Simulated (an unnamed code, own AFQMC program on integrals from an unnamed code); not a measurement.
# SeS2 (singlet): AFQMC on the coupled-cluster ladder, cc-pVDZ

How near does AFQMC come to the top of the ladder for SeS2 (singlet)?

Computed with the unnamed code, Gaussian basis, and an in-house AFQMC program on its integrals; all values are calculated. Level: cc-pVDZ, frozen cores.

Plan: PBE (unrestricted); r2SCAN (unrestricted); PBE0 (unrestricted); B3LYP (unrestricted); wB97M-V (unrestricted); B2PLYP (unrestricted); CCSD(T) on RHF; CCSDT(Q) on RHF; CCSD(T) on RHF; CCSD(T) on RHF; Phaseless AFQMC, CISD trial on RHF; Phaseless AFQMC, single-determinant trial on RHF; Free-projection AFQMC, CISD trial on RHF; UHF; CCSD(T) on UHF; CCSDT(Q) on UHF; Phaseless AFQMC, single-determinant trial on UHF.

2 further runs of the same task are left out: 2 that didn't finish.

## 1. The geometry

The geometry is a PBE0/def2-TZVP stationary point (not a proven minimum). No spin-orbit coupling is included. The filled d shell of Se may be among the frozen orbitals whatever the setting's name suggests; the logs give the count.

3 atoms, charge 0, spin multiplicity 1.

Atoms are counted from 1 here; the program's logs count them from 0.

Bond lengths: Se1–S2 2.044 Å, Se1–S3 2.044 Å. Angles: S2–Se1–S3 115.3°.

## 2. PBE (unrestricted)

File in.yaml:

```yaml
crystal:
  periodic: [false, false, false]
  atoms:
    - {symbol: Se, position_ang: [0.000000, -0.490099, 0.000000]}
    - {symbol: S, position_ang: [0.000000, 0.603433, -1.726536]}
    - {symbol: S, position_ang: [0.000000, 0.603433, 1.726536]}
basis:
  gaussian: {orbitals: cc-pVDZ}
magnetization: {spin_polarized: true, initial_magnetization: 0}
hamiltonian: {xc: {name: PBE}}
output: {orbitals: {seedname: orbitals}}
```

Run with:

```sh
$ dft run in.yaml --threads 1 --pin off --events-out ev --progress --plain --max-ram 1843MiB
```

Standard output:

```text
Functional definition: PBE
  name "PBE"
  cite "Perdew, Burke & Ernzerhof, Phys. Rev. Lett. 77, 3865 (1996) doi:10.1103/PhysRevLett.77.3865"
  parent pbe
  parameter kappa = 0.804
  parameter beta = 0.06672455060314922
  exchange = pbe_x(kappa = kappa, mu = beta*pi^2/3)
  correlation = pbe_c(beta = beta)
712 factors; integrals over basis functions are off by at most 1.0e-3 eV
mean field evaluation 1: about -86998.4807 eV, gradient 1.9e1 eV
mean field evaluation 2: about -86988.9782 eV, gradient 4.3e1 eV
mean field evaluation 4: about -87000.7009 eV, gradient 1.4e0 eV
mean field evaluation 8: about -87000.7130 eV, gradient 2.0e-2 eV
mean field evaluation 16: about -87000.7130 eV, gradient 2.5e-5 eV
mean field evaluation 32: about -86998.7681 eV, gradient 2.5e-1 eV
mean field evaluation 64: about -87000.6937 eV, gradient 4.1e-1 eV
mean field -87000.71300469 eV, -3197.2172317211 hartree, gradient 9.4e-6 eV, S^2 0.000000; 8 other end points of the search recorded, 0 dependent functions left out
reference -87000.71302920 eV, -3197.2172326216 hartree; 33, 33 occupied and 30, 30 virtual orbitals, 712 factors
Total energy: -87000.71302920 eV, -3197.2172326216 hartree
```

Run time: 12 s. Hardware: 1 thread of Arm Neoverse V1, shared host.

From the report: ⟨S²⟩ of the determinant 0.000 (pure singlet: 0.00).

## 3. r2SCAN (unrestricted)

Edit in.yaml of step 2 so:

```diff
@@ -9,3 +9,2 @@
 magnetization: {spin_polarized: true, initial_magnetization: 0}
-hamiltonian: {xc: {name: PBE}}
-output: {orbitals: {seedname: orbitals}}
+hamiltonian: {xc: {name: r2SCAN}}
```

Same command.

Standard output, cut to the lines that bear on the results:

```text
Functional definition: r2SCAN
  name "r2SCAN"
  cite "Furness, Kaplan, Ning, Perdew & Sun, J. Phys. Chem. Lett. 11, 8208 (2020) doi:10.1021/acs.jpclett.0c02405"
  cite "Furness, Kaplan, Ning, Perdew & Sun, J. Phys. Chem. Lett. 11, 9248 (2020) doi:10.1021/acs.jpclett.0c03077"
  parent r2scan
[...]
712 factors; integrals over basis functions are off by at most 1.0e-3 eV
[...]
mean field -87017.69991548 eV, -3197.8414891783 hartree, gradient 8.7e-6 eV, S^2 0.000000; 6 other end points of the search recorded, 0 dependent functions left out
reference -87017.69992240 eV, -3197.8414894329 hartree; 33, 33 occupied and 30, 30 virtual orbitals, 712 factors
Total energy: -87017.69992240 eV, -3197.8414894329 hartree
```

It took 23 s on 1 thread of Arm Neoverse V1, shared host.

From the report: ⟨S²⟩ of the determinant 0.000 (pure singlet: 0.00).

## 4. PBE0 (unrestricted)

Edit in.yaml of step 3 so:

```diff
@@ -9,2 +9,3 @@
 magnetization: {spin_polarized: true, initial_magnetization: 0}
-hamiltonian: {xc: {name: r2SCAN}}
+hamiltonian: {xc: {name: PBE0}}
+output: {orbitals: {seedname: orbitals}}
```

Launched as before.

Standard output, cut to the lines that bear on the results:

```text
Functional definition: PBE0
  name "PBE0"
  cite "Adamo & Barone, J. Chem. Phys. 110, 6158 (1999) doi:10.1063/1.478522"
  cite "Perdew, Burke & Ernzerhof, Phys. Rev. Lett. 77, 3865 (1996) doi:10.1103/PhysRevLett.77.3865"
  parent pbe
[...]
712 factors; integrals over basis functions are off by at most 1.0e-3 eV
[...]
mean field -87004.02976735 eV, -3197.3391205006 hartree, gradient 4.3e-6 eV, S^2 0.086359; 6 other end points of the search recorded, 0 dependent functions left out
reference -87004.02978557 eV, -3197.3391211702 hartree; 33, 33 occupied and 30, 30 virtual orbitals, 712 factors
Total energy: -87004.02978557 eV, -3197.3391211702 hartree
```

Run time: 16 s. Hardware: 1 thread of Arm Neoverse V1, shared host.

From the report: ⟨S²⟩ of the determinant 0.086 (pure singlet: 0.00).

## 5. B3LYP (unrestricted)

Edit in.yaml of step 4 so:

```diff
@@ -9,3 +9,2 @@
 magnetization: {spin_polarized: true, initial_magnetization: 0}
-hamiltonian: {xc: {name: PBE0}}
-output: {orbitals: {seedname: orbitals}}
+hamiltonian: {xc: {name: B3LYP}}
```

Launched as before.

Standard output, cut to the lines that bear on the results:

```text
Functional definition: B3LYP
  name "B3LYP"
  cite "Stephens, Devlin, Chabalowski & Frisch, J. Phys. Chem. 98, 11623 (1994) doi:10.1021/j100096a001"
  cite "Becke, Phys. Rev. A 38, 3098 (1988) doi:10.1103/PhysRevA.38.3098"
  cite "Lee, Yang & Parr, Phys. Rev. B 37, 785 (1988) doi:10.1103/PhysRevB.37.785"
  cite "Vosko, Wilk & Nusair, Can. J. Phys. 58, 1200 (1980) doi:10.1139/p80-159"
[...]
712 factors; integrals over basis functions are off by at most 1.0e-3 eV
[...]
mean field -87021.09658545 eV, -3197.9663144977 hartree, gradient 4.0e-6 eV, S^2 0.000000; 3 other end points of the search recorded, 0 dependent functions left out
reference -87021.09678001 eV, -3197.9663216476 hartree; 33, 33 occupied and 30, 30 virtual orbitals, 712 factors
Total energy: -87021.09678001 eV, -3197.9663216476 hartree
```

It took 9 s on 1 thread of Arm Neoverse V1, shared host.

From the report: ⟨S²⟩ of the determinant 0.000 (pure singlet: 0.00).

## 6. wB97M-V (unrestricted)

Edit in.yaml of step 5 so:

```diff
@@ -9,2 +9,3 @@
 magnetization: {spin_polarized: true, initial_magnetization: 0}
-hamiltonian: {xc: {name: B3LYP}}
+hamiltonian: {xc: {name: wB97M-V}}
+output: {orbitals: {seedname: orbitals}}
```

The command is unchanged.

Standard output, cut to the lines that bear on the results:

```text
Functional definition: wB97M-V
  name "wB97M-V"
  cite "Mardirossian & Head-Gordon, J. Chem. Phys. 144, 214110 (2016) doi:10.1063/1.4952647"
  cite "Becke, J. Chem. Phys. 107, 8554 (1997) doi:10.1063/1.475007"
  cite "Vydrov & Van Voorhis, J. Chem. Phys. 133, 244103 (2010) doi:10.1063/1.3521275"
  # Of w^i u^j: cxij and so on, Table III.
[...]
  gx(w, u) = 1 - cx + cx01*u + cx10*w
  gss(w, u) = css00 + css04*u^4 + css10*w + css20*w^2 + css43*w^4*u^3
  gos(w, u) = cos00 + cos10*w + (cos20 + cos21*u)*w^2 + (cos60 + cos61*u)*w^6
[...]
      + integral(e_c_pw_mod_opposite_spin*gos(b97_w_opposite, b97_u_opposite)) + vv10(b, c)
712 factors; integrals over basis functions are off by at most 1.0e-3 eV
169 factors; integrals over basis functions are off by at most 5.3e-6 eV
[...]
mean field -87014.30949527 eV, -3197.7168935337 hartree, gradient 1.9e-5 eV, S^2 0.219779; 7 other end points of the search recorded, 0 dependent functions left out
reference -87014.30952408 eV, -3197.7168945927 hartree; 33, 33 occupied and 30, 30 virtual orbitals, 712 factors
Total energy: -87014.30952408 eV, -3197.7168945927 hartree
```

Wall time 56 s (1 thread of Arm Neoverse V1, shared host); peak memory 0.32 GiB.

From the report: ⟨S²⟩ of the determinant 0.220 (pure singlet: 0.00).

## 7. B2PLYP (unrestricted)

Edit in.yaml of step 6 so:

```diff
@@ -9,3 +9,3 @@
 magnetization: {spin_polarized: true, initial_magnetization: 0}
-hamiltonian: {xc: {name: wB97M-V}}
-output: {orbitals: {seedname: orbitals}}
+hamiltonian: {xc: {name: B2PLYP}}
+correlation: {electrons: outside_noble_gas}
```

Same command.

Standard output, cut to the lines that bear on the results:

```text
Functional definition: B2PLYP
  name "B2PLYP"
  cite "Grimme, J. Chem. Phys. 124, 034108 (2006) doi:10.1063/1.2148954"
  cite "Becke, Phys. Rev. A 38, 3098 (1988) doi:10.1103/PhysRevA.38.3098"
  cite "Lee, Yang & Parr, Phys. Rev. B 37, 785 (1988) doi:10.1103/PhysRevB.37.785"
[...]
712 factors; integrals over basis functions are off by at most 1.0e-3 eV
[...]
mean field -86996.61100204 eV, -3197.0664859039 hartree, gradient 2.6e-6 eV, S^2 0.547746; 8 other end points of the search recorded, 0 dependent functions left out
24 core orbitals not correlated: weight in the atoms' cores, before any rotation towards them, 1.000 or more for the frozen orbitals, at most 0.000 for the correlated occupied ones
reference -86996.61112649 eV, -3197.0664904774 hartree; 9, 9 occupied and 30, 30 virtual orbitals, 712 factors
second order -12.44486718 eV of doubles, -0.00000000 eV of singles
Total energy: -86999.97124062 eV, -3197.1899723944 hartree
```

Wall time 20 s (1 thread of Arm Neoverse V1, shared host).

From the report: ⟨S²⟩ of the determinant 0.548 (pure singlet: 0.00). The determinant is far from a pure spin state, so its energy mixes those of several spin states (harmless only where they are near-degenerate, as at dissociation).

## 8. CCSD(T) on RHF

Edit in.yaml of step 7 so:

```diff
@@ -8,4 +8,3 @@
   gaussian: {orbitals: cc-pVDZ}
-magnetization: {spin_polarized: true, initial_magnetization: 0}
-hamiltonian: {xc: {name: B2PLYP}}
-correlation: {electrons: outside_noble_gas}
+magnetization: {spin_polarized: false}
+correlation: {method: ccsd_t, electrons: outside_noble_gas, hamiltonian_folder: ham}
```

The command is unchanged.

Standard output, cut to the lines that bear on the results:

```text
Functional definition: HF
  name "HF"
  cite "Fock, Z. Phys. 61, 126 (1930) doi:10.1007/BF01340294"
  parent pbe
[...]
712 factors; integrals over basis functions are off by at most 1.0e-3 eV
[...]
mean field -86935.77179460 eV, -3194.8306862690 hartree, gradient 8.1e-6 eV, S^2 0.000000; 0 other end points of the search recorded, 0 dependent functions left out; unrestricted orbitals would lower it
24 core orbitals not correlated: weight in the atoms' cores, before any rotation towards them, 1.000 or more for the frozen orbitals, at most 0.000 for the correlated occupied ones
reference -86935.77179460 eV, -3194.8306862690 hartree; 9, 9 occupied and 30, 30 virtual orbitals, 712 factors
second order -10.72675524 eV of doubles, -0.00000000 eV of singles
cycle   1  -10.73472919 eV  change   -8.0e-3 eV  update   1.3e-1
[...]
cycle  11  -11.24059635 eV  change   -1.4e-5 eV  update   7.1e-6
perturbative correction -0.62328852 eV, -0.0229054308 hartree
Total energy: -86947.63567948 eV, -3195.2666759966 hartree
```

It took 2.5 s on 1 thread of Arm Neoverse V1, shared host.

From the report: correlation -11.8639 eV; T1 0.025; largest double amplitude 0.17.

This run also writes the integrals to the folder ham.

## 9. CCSDT(Q) on RHF

Edit in.yaml of step 8 so:

```diff
@@ -9,2 +9,2 @@
 magnetization: {spin_polarized: false}
-correlation: {method: ccsd_t, electrons: outside_noble_gas, hamiltonian_folder: ham}
+correlation: {method: ccsdt_q, electrons: outside_noble_gas}
```

The command is unchanged.

Standard output, cut to the lines that bear on the results:

```text
Functional definition: HF
  name "HF"
  cite "Fock, Z. Phys. 61, 126 (1930) doi:10.1007/BF01340294"
  parent pbe
[...]
1255 factors; integrals over basis functions are off by at most 9.6e-8 eV
[...]
mean field -86935.77205769 eV, -3194.8306959373 hartree, gradient 1.8e-6 eV, S^2 0.000000; 0 other end points of the search recorded, 0 dependent functions left out; unrestricted orbitals would lower it
24 core orbitals not correlated: weight in the atoms' cores, before any rotation towards them, 1.000 or more for the frozen orbitals, at most 0.000 for the correlated occupied ones
reference -86935.77205769 eV, -3194.8306959373 hartree; 9, 9 occupied and 30, 30 virtual orbitals, 1255 factors
second order -10.72679191 eV of doubles, -0.00000000 eV of singles
cycle   1  -10.73474249 eV  change   -8.0e-3 eV  update   1.6e-1
[...]
cycle  19  -11.89434129 eV  change   -1.1e-6 eV  update   1.0e-6
perturbative correction -0.08806387 eV, -0.0032362874 hartree
Total energy: -86947.75446285 eV, -3195.2710412050 hartree
```

Run time: 23 s. Hardware: 1 thread of Arm Neoverse V1, shared host; peak memory 0.34 GiB.

From the report: correlation -11.9824 eV; T1 0.028; largest double amplitude 0.24.

## 10. CCSD(T) on RHF

Edit in.yaml of step 9 so:

```diff
@@ -7,4 +7,4 @@
 basis:
-  gaussian: {orbitals: cc-pVDZ}
+  gaussian: {orbitals: def2-TZVPP}
 magnetization: {spin_polarized: false}
-correlation: {method: ccsdt_q, electrons: outside_noble_gas}
+correlation: {method: ccsd_t, electrons: outside_noble_gas}
```

Same command.

Standard output, cut to the lines that bear on the results:

```text
Functional definition: HF
  name "HF"
  cite "Fock, Z. Phys. 61, 126 (1930) doi:10.1007/BF01340294"
  parent pbe
[...]
810 factors; integrals over basis functions are off by at most 4.7e-4 eV
[...]
mean field -86937.37190363 eV, -3194.8894891913 hartree, gradient 2.3e-6 eV, S^2 0.000000; 0 other end points of the search recorded, 0 dependent functions left out; unrestricted orbitals would lower it
24 core orbitals not correlated: weight in the atoms' cores, before any rotation towards them, 1.000 or more for the frozen orbitals, at most 0.000 for the correlated occupied ones
reference -86937.37190363 eV, -3194.8894891913 hartree; 9, 9 occupied and 99, 99 virtual orbitals, 810 factors
second order -13.94565072 eV of doubles, -0.00000000 eV of singles
cycle   1  -13.92599501 eV  change    2.0e-2 eV  update   1.4e-1
[...]
cycle  12  -14.54688814 eV  change   -3.5e-6 eV  update   4.4e-6
perturbative correction -1.02040754 eV, -0.0374992853 hartree
Total energy: -86952.93919931 eV, -3195.4615767556 hartree
```

Wall time 11 s (1 thread of Arm Neoverse V1, shared host); peak memory 0.4 GiB.

From the report: correlation -15.5673 eV; T1 0.024; largest double amplitude 0.15.

## 11. CCSD(T) on RHF

Edit in.yaml of step 10 so:

```diff
@@ -7,3 +7,3 @@
 basis:
-  gaussian: {orbitals: def2-TZVPP}
+  gaussian: {orbitals: "def2-QZVPP.json"}
 magnetization: {spin_polarized: false}
```

Launched as before.

Standard output, cut to the lines that bear on the results:

```text
Functional definition: HF
  name "HF"
  cite "Fock, Z. Phys. 61, 126 (1930) doi:10.1007/BF01340294"
  parent pbe
[...]
1440 factors; integrals over basis functions are off by at most 4.2e-4 eV
[...]
mean field -86939.30983077 eV, -3194.9607067002 hartree, gradient 2.2e-6 eV, S^2 0.000000; 0 other end points of the search recorded, 0 dependent functions left out; unrestricted orbitals would lower it
[...]
24 core orbitals not correlated: weight in the atoms' cores, before any rotation towards them, 1.000 or more for the frozen orbitals, at most 0.000 for the correlated occupied ones
reference -86939.30983077 eV, -3194.9607067002 hartree; 9, 9 occupied and 196, 196 virtual orbitals, 1440 factors
second order -15.19068924 eV of doubles, -0.00000000 eV of singles
cycle   1  -14.96699064 eV  change    2.2e-1 eV  update   1.4e-1
[...]
cycle  11  -15.60056073 eV  change   -5.8e-6 eV  update   1.4e-5
perturbative correction -1.15200746 eV, -0.0423354933 hartree
Total energy: -86956.06239897 eV, -3195.5763522260 hartree
```

Wall time 3.8 min (1 thread of Arm Neoverse V1, shared host); peak memory 1.3 GiB.

From the report: correlation -16.7526 eV; T1 0.023; largest double amplitude 0.14.

## 12. Phaseless AFQMC, CISD trial on RHF

It reads the integrals that the CCSD(T) run on this determinant wrote.

Run with:

```sh
$ afqmc ham --method phaseless --trial cisd --walkers 60 --populations 1 --least-time 40 --time-step 0.005 --steps-per-block 50 --equilibration-blocks 28 --max-blocks 300 --target-error 0.00051 --factor-cut 1e-05 --seed 5906 --release-times 0.24,0.51,0.99,1.62,2.4 --release-step 0.03 --release-every 4 --taylor-order 6
```

Standard output:

```text
orbitals 39  electrons 9 9  factors 301 of 712
reference energy -3194.83068627 Eh
CCSD correlation -0.41308388 Eh in 12 cycles, weight of the determinant in the CISD state 0.7865
energy of the start -3195.243770 Eh
 block  time / (1/Eh)  mean weight  energy / Eh
     1     0.250  0.9994  -3195.230759
     2     0.500  1.0018  -3195.236948
     3     0.750  1.0000  -3195.243652
     4     1.000  0.9990  -3195.242576
     5     1.250  1.0019  -3195.243512
     6     1.500  1.0030  -3195.254662
     7     1.750  1.0023  -3195.263215
     8     2.000  1.0012  -3195.263782
     9     2.250  0.9999  -3195.266807
    10     2.500  0.9994  -3195.258964
    17     4.250  1.0014  -3195.279850
    25     6.250  0.9992  -3195.265951
    33     8.250  1.0012  -3195.256026
    41    10.250  1.0012  -3195.268623
    49    12.250  1.0005  -3195.267445
    57    14.250  0.9998  -3195.290360
    65    16.250  0.9992  -3195.277214
    73    18.250  1.0002  -3195.271138
    81    20.250  0.9984  -3195.260944
    89    22.250  0.9977  -3195.254987
    97    24.250  1.0004  -3195.275859
   105    26.250  1.0009  -3195.265561
   113    28.250  0.9994  -3195.262084
   121    30.250  0.9984  -3195.264444
   129    32.250  0.9990  -3195.274963
   137    34.250  1.0007  -3195.265985
   145    36.250  0.9991  -3195.273393
   153    38.250  1.0000  -3195.273943
   161    40.250  0.9987  -3195.276830
   169    42.250  1.0010  -3195.268957
   177    44.250  0.9963  -3195.264830
   185    46.250  0.9993  -3195.278271
   193    48.250  0.9971  -3195.249792
   201    50.250  1.0008  -3195.271181
   209    52.250  0.9986  -3195.289720
   217    54.250  1.0025  -3195.268549
   225    56.250  0.9981  -3195.279176
   233    58.250  1.0006  -3195.278479
   241    60.250  0.9991  -3195.267711
   249    62.250  1.0002  -3195.268565
   257    64.250  0.9989  -3195.261631
   265    66.250  1.0000  -3195.262116
   273    68.250  1.0029  -3195.249695
   281    70.250  1.0001  -3195.269202
   289    72.250  0.9994  -3195.262845
   297    74.250  0.9991  -3195.263123
   305    76.250  0.9977  -3195.257603
   313    78.250  1.0002  -3195.256104
   321    80.250  0.9996  -3195.271323
blocks merged  error / Eh  count
     1  0.000653  300
     2  0.000803  150
     4  0.000996  75
     8  0.001289  37
    16  0.001424  18
    32  0.001374  9
released: time / (1/Eh)  energy / Eh  error  mean overlap
  0.24  -3195.268471  0.001141  1.0048
  0.51  -3195.269276  0.001223  1.0038
  0.99  -3195.269953  0.001177  1.0068
  1.62  -3195.269962  0.001551  1.0023
  2.40  -3195.271292  0.001981  0.9876
energy -3195.268716 +/- 0.001424 Eh
```

Energy -86947.6912 ± 0.0388 eV. Caveats: constraint bias not in the error; error above the target.

## 13. Phaseless AFQMC, single-determinant trial on RHF

It reads the integrals that the CCSD(T) run on this determinant wrote.

Run with:

```sh
$ afqmc ham --method phaseless --trial hf --walkers 120 --populations 1 --least-time 40 --time-step 0.005 --steps-per-block 20 --equilibration-blocks 112 --max-blocks 600 --target-error 0.0015300000000000001 --factor-cut 1e-05 --seed 6472 --taylor-order 6
```

Standard output:

```text
orbitals 39  electrons 9 9  factors 301 of 712
reference energy -3194.83068627 Eh
CCSD correlation -0.41308388 Eh in 12 cycles, weight of the determinant in the CISD state 0.7865
energy of the start -3194.830687 Eh
 block  time / (1/Eh)  mean weight  energy / Eh
     1     0.100  1.0015  -3194.906186
     2     0.200  1.0031  -3194.963371
     3     0.300  1.0031  -3195.018483
     4     0.400  1.0021  -3195.060131
     5     0.500  1.0020  -3195.093696
     6     0.600  1.0009  -3195.113652
     7     0.700  1.0010  -3195.135554
     8     0.800  1.0016  -3195.149790
     9     0.900  1.0035  -3195.186080
    10     1.000  0.9994  -3195.184857
    18     1.800  1.0006  -3195.262031
    35     3.500  1.0002  -3195.255700
    52     5.200  0.9989  -3195.267406
    69     6.900  0.9989  -3195.253339
    86     8.600  0.9987  -3195.299768
   103    10.300  0.9990  -3195.292674
   120    12.000  0.9984  -3195.277690
   137    13.700  0.9999  -3195.300638
   154    15.400  1.0029  -3195.289017
   171    17.100  0.9988  -3195.254450
   188    18.800  1.0002  -3195.254803
   205    20.500  0.9982  -3195.279696
   222    22.200  0.9994  -3195.213674
   239    23.900  1.0025  -3195.224148
   256    25.600  0.9997  -3195.268032
   273    27.300  1.0002  -3195.314470
   290    29.000  0.9983  -3195.264541
   307    30.700  1.0016  -3195.242736
   324    32.400  0.9997  -3195.248619
   341    34.100  1.0018  -3195.281735
   358    35.800  1.0013  -3195.297988
   375    37.500  1.0020  -3195.313125
   392    39.200  0.9987  -3195.244693
   409    40.900  0.9988  -3195.212663
   426    42.600  0.9977  -3195.252187
   443    44.300  0.9978  -3195.244854
   460    46.000  1.0010  -3195.266113
   477    47.700  1.0005  -3195.265536
   494    49.400  1.0010  -3195.222725
   511    51.100  1.0011  -3195.274415
   528    52.800  1.0003  -3195.280070
   545    54.500  1.0005  -3195.266369
   562    56.200  1.0005  -3195.276407
   579    57.900  1.0005  -3195.235663
   596    59.600  1.0035  -3195.291435
   613    61.300  0.9999  -3195.231380
   630    63.000  0.9999  -3195.251737
   647    64.700  1.0005  -3195.276989
   664    66.400  0.9999  -3195.273120
   681    68.100  1.0001  -3195.268493
   698    69.800  0.9984  -3195.237589
blocks merged  error / Eh  count
     1  0.001083  600
     2  0.001440  300
     4  0.001908  150
     8  0.002342  75
    16  0.002791  37
    32  0.002828  18
    64  0.003102  9
energy -3195.264681 +/- 0.002828 Eh
```

Energy -86947.5814 ± 0.0769 eV. Caveats: constraint bias not in the error; error above the target.

(Continued in part 2 of 2.)
